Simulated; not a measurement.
# BN: two normal modes frozen in, part 2 of 2

Aim: map the energy of BN (P6_3mc, No. 186; 4 atoms in the cell) over two coordinates, and find its wells, ridges and stiffness.

DFT PBE, scalar-relativistic, plane waves, PAW. The steps go on from the part before.

### 10 Point (−0.094 Å, 0.000 Å)

Input file input.yaml:

```yaml
crystal:
  lattice:
    - [2.5546214127, 0.0, 0.0]
    - [-1.2773107064, 2.2123670404, 0.0]
    - [0.0, 0.0, 4.22454946]
  atoms:
    - { symbol: B, position: [0.6323671634, 0.3333333333, 0.9998064453] }
    - { symbol: B, position: [0.3676328366, 0.6666666667, 0.4998064453] }
    - { symbol: "N", position: [0.7033844361, 0.3333333333, 0.6251935547] }
    - { symbol: "N", position: [0.2966155639, 0.6666666667, 0.1251935547] }
basis:
  ecutwfc: 520.0
kpoints:
  mp_grid: { grid: [12, 12, 6] }
hamiltonian:
  xc: pbe
scf:
  occupations: { method: gaussian, width: 0.05 }
output:
  forces: true
  stress: true
  eigenvalues: true
```

On the command line:

```bash
> dft run input.yaml --threads 1 --pin off --max-ram 2048MiB --backend cpu --events-out ev --progress --plain --runs-dir out
```

The program printed, cut to the lines that bear on the results:

```text
[...]
SCF converged after 6 iterations
Free energy (F): -1084.327127 eV
[...]
E sigma→0 (E₀):  -1084.327127 eV
Fermi energy:    13.749956 eV
[...]
--- Forces (eV/Å), atoms counted from 1 ---
  atom   1  B      0.76703723    -0.03773796     0.01455697
  atom   2  B     -0.76703723     0.03773796     0.01455697
  atom   3  N     -1.08631474    -0.04714101    -0.01455672
  atom   4  N      1.08631474     0.04714101    -0.01455672
[...]
--- Stress (GPa, compression-positive) ---
       -2.054333       3.259372       0.000000
        3.259401       0.520858      -0.000000
        0.000000      -0.000000       0.722587
  P = ⅓ Tr σ = -0.2703 GPa (-2.703 kbar)
--- Band table (eV; the first three rows and the last of 296) ---
  k-point 0: bands = ["-9.1116", "-4.9923", "0.3787", "9.0098", "9.2359", "10.9640", "11.0160", "11.2288", "19.1857", "19.6696", "19.6796", "20.9380"]
[...]
```

Wall time 9.2 s (1 thread of Intel Xeon Platinum 8259CL at 2.50GHz (Skylake/Cascade Lake), shared host); peak memory 0.44 GiB.

That is 0.169 eV from the zero.

### 11 Changed: occupations.method tetrahedron, width left out

input.yaml: that of step 10 with these lines changed.

```diff
@@ -17,6 +17,6 @@
 scf:
-  occupations: { method: gaussian, width: 0.05 }
+  occupations: { method: tetrahedron }
 output:
   forces: true
+  eigenvalues: true
   stress: true
-  eigenvalues: true
```

On the command line:

```bash
> dft run input.yaml --threads 1 --pin off --max-ram 2048MiB --backend cpu --events-out ev --progress --plain --runs-dir out
```

The program printed, cut to the lines that bear on the results:

```text
Warning: output.forces, output.stress, relax.cell or npt_langevin: where a Kohn–Sham band that disperses or a degenerate level is filled in part under the method tetrahedron, the forces or the stress that this run publishes need not agree with its energy (scf.occupations.method in the [...]
Warning: RAYON_NUM_THREADS=1 ignored (pool sized by the plan → 1); use --threads N
[...]
[... 4 set-up lines as earlier in the session ...]
[...]
Crystal: 4 atoms, lattice volume = 23.876 Å³
Basis set: ecut = 520 eV, 651 PW (Γ), exchange–correlation on 40×40×64 points (8 copies of the dense FFT grid, shifted against one another)
Bands: 12, of which v1, the nominal top of the filled ones, is band 8 counted from 1 (7 counted from 0)
[... 1 set-up line as earlier in the session ...]
Space group: P21 (ITA 4), of the structure as read, at distance tolerance 2.9e-5 Å
[...]
SCF iter   5: F=-1084.327127 eV  HF=-1084.327127 eV  |F-HF|=7.85e-8  |Δ(HF+E_count)|=   4.29e-6  Δρ=2.15e-5  dr2=2.68e-8  ethr=6.25e-10  ⟨swp⟩=3.0  Hψ=16292  notcnv=0
[...]
SCF converged after 5 iterations
Stability not checked: this state was not tested for a lower state beside it, because cold or Methfessel-Paxton smearing, or corrected tetrahedra, fill the levels in a way that the test cannot read (fill_not_monotonic; see scf.lower_state_search)
Free energy (F): -1084.327127 eV
[...]
E sigma→0 (E₀):  -1084.327127 eV
Fermi energy:    11.228756 eV
[...]
--- Forces (eV/Å), atoms counted from 1 ---
  atom   1  B      0.76705431    -0.03773884     0.01460390
  atom   2  B     -0.76705431     0.03773884     0.01460390
  atom   3  N     -1.08630481    -0.04713941    -0.01456635
  atom   4  N      1.08630481     0.04713941    -0.01456635
[...]
--- Stress (GPa, compression-positive) ---
       -2.053965       3.259245       0.000000
        3.259274       0.521211      -0.000000
        0.000000      -0.000000       0.724093
  P = ⅓ Tr σ = -0.2696 GPa (-2.696 kbar)
--- Band table (eV; the first three rows and the last of 296) ---
  k-point 0: bands = ["-9.1116", "-4.9923", "0.3786", "9.0097", "9.2359", "10.9640", "11.0159", "11.2288", "19.1857", "19.6695", "19.6795", "20.9379"]
[...]
```

It took 8.8 s on 1 thread of Intel Xeon Platinum 8259CL at 2.50GHz (Skylake/Cascade Lake), shared host; peak memory 0.47 GiB.

```
    run     ending       energy change  pressure (GPa)  gap (eV)  force (eV/Å)  cycles   time
step 10  converged                   0            -0.3      5.04          1.09       6  9.2 s
variant  converged  0.0 meV/atom (σ→0)            -0.3      5.04          1.09       5  8.8 s
```

The changed input (smearing) leaves the energy the same to the digits printed. Cost: 5 SCF cycles against 6.

### 12 Point (−0.094 Å, −0.030 Å)

Input file input.yaml:

```yaml
crystal:
  lattice:
    - [2.5546214127, 0.0, 0.0]
    - [-1.2773107064, 2.2123670404, 0.0]
    - [0.0, 0.0, 4.22454946]
  atoms:
    - { symbol: B, position: [0.6323671634, 0.3333333333, 0.9927050963] }
    - { symbol: B, position: [0.3676328366, 0.6666666667, 0.5069077943] }
    - { symbol: "N", position: [0.7033844361, 0.3333333333, 0.6215883171] }
    - { symbol: "N", position: [0.2966155639, 0.6666666667, 0.1287987923] }
basis:
  ecutwfc: 520.0
kpoints:
  mp_grid: { grid: [12, 12, 6] }
hamiltonian:
  xc: pbe
scf:
  occupations: { method: gaussian, width: 0.05 }
output:
  forces: true
  stress: true
  eigenvalues: true
```

On the command line:

```bash
> dft run input.yaml --threads 1 --pin off --max-ram 2048MiB --backend cpu --events-out ev --progress --plain --runs-dir out
```

The program printed, cut to the lines that bear on the results:

```text
[...]
SCF converged after 6 iterations
Free energy (F): -1084.269108 eV
[...]
E sigma→0 (E₀):  -1084.269108 eV
Fermi energy:    13.779174 eV
[...]
--- Forces (eV/Å), atoms counted from 1 ---
  atom   1  B      0.78387971    -0.03802581     1.48003322
  atom   2  B     -0.74211184     0.03778045    -1.39656231
  atom   3  N     -1.10347121    -0.04693545     0.92968207
  atom   4  N      1.06170095     0.04718188    -1.01315297
[...]
--- Stress (GPa, compression-positive) ---
       -1.581000       3.259327      -0.602731
        3.259355       0.983070      -0.056675
       -0.602726      -0.056666       0.480891
  P = ⅓ Tr σ = -0.0390 GPa (-0.390 kbar)
--- Band table (eV; the first three rows and the last of 436) ---
  k-point 0: bands = ["-9.1369", "-4.9675", "0.3697", "8.9345", "9.1434", "11.0206", "11.0575", "11.3054", "19.1702", "19.6475", "19.6963", "20.8688"]
[...]
```

Run time: 14 s. Hardware: 1 thread of Intel Xeon Platinum 8259CL at 2.50GHz (Skylake/Cascade Lake), shared host; peak memory 0.54 GiB.

On the map this point reads 0.227 eV.

### 13 Energy over the grid

25 points were computed, 56 more follow by symmetry. Energies in eV, from the relaxed high-symmetry cell:

| amplitude of mode 12 (1110 cm⁻¹), largest displacement (Å) ↓, amplitude of mode 4 (472 cm⁻¹), largest displacement (Å) → | −0.125 | −0.094 | −0.062 | −0.031 | 0.000 | 0.031 | 0.062 | 0.094 | 0.125 |
| --- | --- | --- | --- | --- | --- | --- | --- | --- | --- |
| 0.060 | 0.529 | 0.400 | 0.308 | 0.252 | 0.234 | 0.252 | 0.308 | 0.400 | 0.529 |
| 0.045 | 0.429 | 0.299 | 0.206 | 0.150 | 0.132 | 0.150 | 0.206 | 0.299 | 0.429 |
| 0.030 | 0.358 | 0.227 | 0.133 | 0.077 | 0.059 | 0.077 | 0.133 | 0.227 | 0.358 |
| 0.015 | 0.315 | 0.184 | 0.090 | 0.033 | 0.015 | 0.033 | 0.090 | 0.184 | 0.315 |
| 0.000 | 0.300 | 0.169 | 0.075 | 0.019 | 0.000 | 0.019 | 0.075 | 0.169 | 0.300 |
| −0.015 | 0.315 | 0.184 | 0.090 | 0.033 | 0.015 | 0.033 | 0.090 | 0.184 | 0.315 |
| −0.030 | 0.358 | 0.227 | 0.133 | 0.077 | 0.059 | 0.077 | 0.133 | 0.227 | 0.358 |
| −0.045 | 0.429 | 0.299 | 0.206 | 0.150 | 0.132 | 0.150 | 0.206 | 0.299 | 0.429 |
| −0.060 | 0.529 | 0.400 | 0.308 | 0.252 | 0.234 | 0.252 | 0.308 | 0.400 | 0.529 |

The largest force on an atom (eV/Å) at each point:

```
amplitude of mode 12 (1110 cm⁻¹), largest displacement (Å) ↓, amplitude of mode 4 (472 cm⁻¹), largest displacement (Å) →  −0.125  −0.094  −0.062  −0.031  0.000  0.031  0.062  0.094  0.125
                                                                                                                   0.060    3.13    3.08    3.05    3.03   3.02   3.03   3.05   3.08   3.13
                                                                                                                   0.045    2.45    2.36    2.30    2.27   2.26   2.27   2.30   2.36   2.45
                                                                                                                   0.030    1.80    1.68    1.58    1.52   1.50   1.52   1.58   1.68   1.80
                                                                                                                   0.015    1.54    1.19    0.91    0.79   0.74   0.79   0.91   1.19   1.54
                                                                                                                   0.000    1.46    1.09    0.72    0.36   0.00   0.36   0.72   1.09   1.46
                                                                                                                  −0.015    1.54    1.19    0.91    0.79   0.74   0.79   0.91   1.19   1.54
                                                                                                                  −0.030    1.80    1.68    1.58    1.52   1.50   1.52   1.58   1.68   1.80
                                                                                                                  −0.045    2.45    2.36    2.30    2.27   2.26   2.27   2.30   2.36   2.45
                                                                                                                  −0.060    3.13    3.08    3.05    3.03   3.02   3.03   3.05   3.08   3.13
```

On the same grid, band gap on the k-mesh (eV):

```
amplitude of mode 12 (1110 cm⁻¹), largest displacement (Å) ↓, amplitude of mode 4 (472 cm⁻¹), largest displacement (Å) →  −0.125  −0.094  −0.062  −0.031  0.000  0.031  0.062  0.094  0.125
                                                                                                                   0.060    4.61    4.69    4.76    4.82   4.87   4.82   4.76   4.69   4.61
                                                                                                                   0.045    4.75    4.84    4.91    4.97   5.01   4.97   4.91   4.84   4.75
                                                                                                                   0.030    4.86    4.95    5.02    5.08   5.13   5.08   5.02   4.95   4.86
                                                                                                                   0.015    4.93    5.02    5.09    5.15   5.20   5.15   5.09   5.02   4.93
                                                                                                                   0.000    4.96    5.04    5.12    5.18   5.23   5.18   5.12   5.04   4.96
                                                                                                                  −0.015    4.93    5.02    5.09    5.15   5.20   5.15   5.09   5.02   4.93
                                                                                                                  −0.030    4.86    4.95    5.02    5.08   5.13   5.08   5.02   4.95   4.86
                                                                                                                  −0.045    4.75    4.84    4.91    4.97   5.01   4.97   4.91   4.84   4.75
                                                                                                                  −0.060    4.61    4.69    4.76    4.82   4.87   4.82   4.76   4.69   4.61
```

### 14 Summary of results

The summary covers parts 1 to 2.

| quantity | value |
| --- | --- |
| lowest point | (0.000 Å, 0.000 Å), 0.000 eV |
| highest computed point | (−0.125 Å, −0.060 Å), 0.529 eV above the lowest |
| modes | 12 from 0 to 1110 cm⁻¹ |
| largest force on an atom (eV/Å) | 0.00 at (0.000 Å, 0.000 Å) to 3.13 at (−0.125 Å, −0.060 Å); 0.00 at the lowest point |
| band gap on the k-mesh (eV) | 4.61 at (−0.125 Å, −0.060 Å) to 5.23 at (0.000 Å, 0.000 Å); 5.23 at the lowest point |
| time for all points | 4.9 min on 1 thread, shared host |
| step 11, run with occupations.method tetrahedron, width left out (against step 10) | 0.0 meV/atom |

What this shows: No mode of this cell is imaginary beyond 10 cm⁻¹; other wave vectors were not probed. The lowest computed point is at (0.000 Å, 0.000 Å), which is the relaxed high-symmetry cell itself. No other kind of well shows on this grid. The highest computed point, (−0.125 Å, −0.060 Å), lies 0.529 eV above the lowest. Round the minimum the two coordinates are nearly uncoupled. A rigid map gives upper bounds: relaxing the other coordinates can only lower a point.

These are semilocal Kohn-Sham gaps, which aren't the measured quantity. Such gaps usually fall short of the measured ones.
